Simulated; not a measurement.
# As2+ (doublet): correlated methods under varied settings

What do other methods and options give for As2+ (doublet) at this geometry, and how long do they take?

Program: an electronic-structure code, Gaussian basis. Level of theory: the settings change from run to run. These are calculated values, not measurements.

11 further runs of the same task are left out: 5 that didn't finish, 6 set aside as unsound or not needed.

## Step 1: The system

The geometry is a PBE0/def2-TZVP stationary point (not a proven minimum) of the parent state, kept for this charge and spin. No spin-orbit coupling is included. The filled d shell of As may be among the frozen orbitals whatever the setting's name suggests; the logs give the count.

2 atoms, charge 1, spin multiplicity 2.

Atoms are counted from 1 here; the program's logs count them from 0.

Bond lengths: As1–As2 2.089 Å.

Geometry (Å):

```xyz
2
As2
As    0.0000    0.0000    0.0000
As    0.0000    0.0000    2.0890
```

## Step 2: CCSDT/cc-pVDZ

File in.yaml:

```yaml
crystal:
  periodic: [false, false, false]
  atoms:
    - {symbol: As, position_ang: [0.000000, 0.000000, 0.000000]}
    - {symbol: As, position_ang: [0.000000, 0.000000, 2.089000]}
basis:
  gaussian: {orbitals: cc-pVDZ}
total_charge: 1
magnetization: {spin_polarized: false, initial_magnetization: 1}
hamiltonian: {xc: {name: r2SCAN}}
correlation: {method: ccsdt, electrons: outside_noble_gas}
```

Launch:

```sh
> dft run in.yaml --threads 1 --pin off --events-out ev --progress --plain --max-ram 2393MiB
```

Log, cut to the lines that bear on the results:

```text
Functional definition: r2SCAN
  name "r2SCAN"
  cite "Furness, Kaplan, Ning, Perdew & Sun, J. Phys. Chem. Lett. 11, 8208 (2020) doi:10.1021/acs.jpclett.0c02405"
  cite "Furness, Kaplan, Ning, Perdew & Sun, J. Phys. Chem. Lett. 11, 9248 (2020) doi:10.1021/acs.jpclett.0c03077"
  parent r2scan
[...]
1058 factors; integrals over basis functions are off by at most 1.5e-7 eV
[...]
mean field -121670.79614685 eV, -4471.3192869689 hartree, gradient 2.7e-6 eV, S^2 0.750000; 9 other end points of the search recorded, 0 dependent functions left out
[...]
28 core orbitals not correlated: weight in the atoms' cores, before any rotation towards them, 0.999 or more for the frozen orbitals, at most 0.000 for the correlated occupied ones
reference -121580.60606183 eV, -4468.0048624776 hartree; 5, 4 occupied and 21, 22 virtual orbitals, 1058 factors
second order -4.75156536 eV of doubles, -0.25942313 eV of singles
cycle   1  -5.19378837 eV  change   -1.9e-1 eV  update   9.1e-2
[...]
cycle  15  -5.72731857 eV  change    4.0e-7 eV  update   4.9e-7
Total energy: -121586.33338040 eV, -4468.2153375529 hartree
```

Wall time 48 s (1 thread of Intel Xeon at 2.50GHz, shared host); peak memory 0.26 GiB.

From the report: correlation -5.7273 eV; T1 0.018; largest double amplitude 0.17. The orbitals are Kohn-Sham ones, so correlation energy and T1 don't compare with those on Hartree-Fock orbitals.

## Step 3: MRCISD+Q(relaxed)(3,2)/cc-pVDZ

in.yaml, as its differences from that of step 2:

```diff
@@ -9,3 +9,4 @@
 magnetization: {spin_polarized: false, initial_magnetization: 1}
-hamiltonian: {xc: {name: r2SCAN}}
-correlation: {method: ccsdt, electrons: outside_noble_gas}
+correlation: {method: fic_mrcisd_q_relaxed, electrons: outside_noble_gas, active_space: {window: {electrons: 3, orbitals: 2}, states: [{multiplicity: 2, weights: [1, 0.5]}], root: 0}}
+accuracy: high
+scf: {lower_state_search: off}
```

Launched as before.

Log, cut to the lines that bear on the results:

```text
Functional definition: HF
  name "HF"
  cite "Fock, Z. Phys. 61, 126 (1930) doi:10.1007/BF01340294"
  parent pbe
[...]
1021 factors; integrals over basis functions are off by at most 4.5e-9 eV
[...]
mean field -121580.24853659 eV, -4467.9917236675 hartree, gradient 1.7e-8 eV, S^2 0.750000; 0 other end points of the search recorded, 0 dependent functions left out
reference -121580.24853659 eV, -4467.9917236675 hartree; 33, 32 occupied and 21, 22 virtual orbitals, 1021 factors
state -121581.23698315 eV, -4468.0280484086 hartree
state -121581.23050994 eV, -4468.0278105224 hartree
contracted CI cycle   1: correlation 0.00000000 eV, 0.0000000000 hartree, residual 1.45e1 eV
contracted CI cycle   2: correlation -4.58350282 eV, -0.1684406219 hartree, residual 2.51e0 eV
contracted CI cycle   3: correlation -4.76041098 eV, -0.1749418766 hartree, residual 7.79e-1 eV
[...]
contracted CI cycle   8: correlation -4.78651984 eV, -0.1759013595 hartree, residual 3.56e-3 eV
contracted CI cycle   9: correlation -4.78652015 eV, -0.1759013710 hartree, residual 1.06e-3 eV
contracted CI cycle  10: correlation -4.78652018 eV, -0.1759013721 hartree, residual 3.33e-4 eV
contracted CI cycle  11: correlation -4.78652018 eV, -0.1759013722 hartree, residual 1.15e-4 eV
contracted CI cycle  12: correlation -4.78652018 eV, -0.1759013722 hartree, residual 3.73e-5 eV
contracted CI cycle  13: correlation -4.78652018 eV, -0.1759013722 hartree, residual 1.02e-5 eV
contracted CI cycle  14: correlation -4.78652018 eV, -0.1759013722 hartree, residual 2.79e-6 eV
contracted CI cycle  15: correlation -4.78652018 eV, -0.1759013722 hartree, residual 9.24e-7 eV
state -121581.23050994 eV, -4468.0278105224 hartree; corrected -121586.64546037 eV, -4468.2268062802 hartree
Total energy: -121586.64546848 eV, -4468.2268065784 hartree
Checks for a lower state left out: stability, starts, cluster_reference, orbital_swaps, neighbouring_geometries, increment
```

Run time: 29 s. Hardware: 1 thread of Intel Xeon at 2.50GHz, shared host.

From the report: 1 determinant; active occupations (of the averaged states) 1.67, 1.33.

## Step 4: MRCISD+Q(relaxed)(1,6)/cc-pVDZ

File in.yaml:

```yaml
crystal:
  periodic: [false, false, false]
  atoms:
    - {symbol: As, position_ang: [0.000000, 0.000000, 0.000000]}
    - {symbol: As, position_ang: [0.000000, 0.000000, 2.089000]}
basis:
  gaussian: {orbitals: cc-pVDZ}
total_charge: 1
magnetization: {spin_polarized: false, initial_magnetization: 1}
correlation: {method: fic_mrcisd_q_relaxed, electrons: outside_noble_gas, active_space: {window: {electrons: 1, orbitals: 6}}}
```

Launched as before.

Log, cut to the lines that bear on the results:

```text
Functional definition: HF
  name "HF"
  cite "Fock, Z. Phys. 61, 126 (1930) doi:10.1007/BF01340294"
  parent pbe
[...]
658 factors; integrals over basis functions are off by at most 7.3e-4 eV
[...]
mean field -121581.23921929 eV, -4468.0281305852 hartree, gradient 2.2e-6 eV, S^2 0.750000; 9 other end points of the search recorded, 0 dependent functions left out
reference -121581.23921929 eV, -4468.0281305852 hartree; 33, 32 occupied and 21, 22 virtual orbitals, 658 factors
state -121581.23921929 eV, -4468.0281305852 hartree
contracted CI cycle   1: correlation 0.00000000 eV, 0.0000000000 hartree, residual 1.45e1 eV
contracted CI cycle   2: correlation -4.48304071 eV, -0.1647487073 hartree, residual 2.99e0 eV
contracted CI cycle   3: correlation -4.74939773 eV, -0.1745371474 hartree, residual 9.09e-1 eV
contracted CI cycle   4: correlation -4.77645457 eV, -0.1755314680 hartree, residual 3.19e-1 eV
contracted CI cycle   5: correlation -4.77985637 eV, -0.1756564818 hartree, residual 1.14e-1 eV
contracted CI cycle   6: correlation -4.78025865 eV, -0.1756712651 hartree, residual 3.81e-2 eV
contracted CI cycle   7: correlation -4.78029698 eV, -0.1756726739 hartree, residual 9.93e-3 eV
contracted CI cycle   8: correlation -4.78029969 eV, -0.1756727734 hartree, residual 2.63e-3 eV
contracted CI cycle   9: correlation -4.78029988 eV, -0.1756727804 hartree, residual 8.40e-4 eV
state -121581.23921929 eV, -4468.0281305852 hartree; corrected -121586.64537577 eV, -4468.2268031713 hartree
WARN: 5 active orbitals are nearly empty or full. The corrections depend on them more than the energy does, and are more stable in an active space without them
Total energy: -121586.64537577 eV, -4468.2268031713 hartree
```

Run time: 25 s. Hardware: 1 thread of Intel Xeon at 2.50GHz, shared host.

From the report: 2 determinants; active occupations 1.00, 0.00, 0.00, 0.00, 0.00, 0.00. The report marks this result as in doubt.

## Step 5: The runs in one table

Where basis and cores are those of an earlier UCCSDT(Q)/cc-pVDZ run (-121586.7194 eV), and the state is the same kind, the miss against it is given. † marks a result that the program doubts.

```csv
level,correlated,functions,energy (eV),from UCCSDT(Q) (meV),time
CCSDT/cc-pVDZ (on r2SCAN orbitals),outside noble gas,54,-121586.3334,386.0,48 s
"MRCISD+Q(relaxed)(3,2)/cc-pVDZ (lowest root of an average)",outside noble gas,54,-121586.6455,,29 s
"MRCISD+Q(relaxed)(1,6)/cc-pVDZ †",outside noble gas,54,-121586.6454,74.0,25 s
```

## Step 6: Outcome

| quantity | value |
| --- | --- |
| runs | 3 |
| quickest | MRCISD+Q(relaxed)(1,6)/cc-pVDZ †, 25 s |
| slowest | CCSDT/cc-pVDZ (on r2SCAN orbitals), 48 s |

What this shows: Total energies in different bases, with other cores or another treatment of relativity can't be set against each other. The times lie within a factor of two. Among the correlated runs with a miss given, it spans +74 to +386 meV. Cores frozen from Kohn-Sham orbitals shift the total energy.
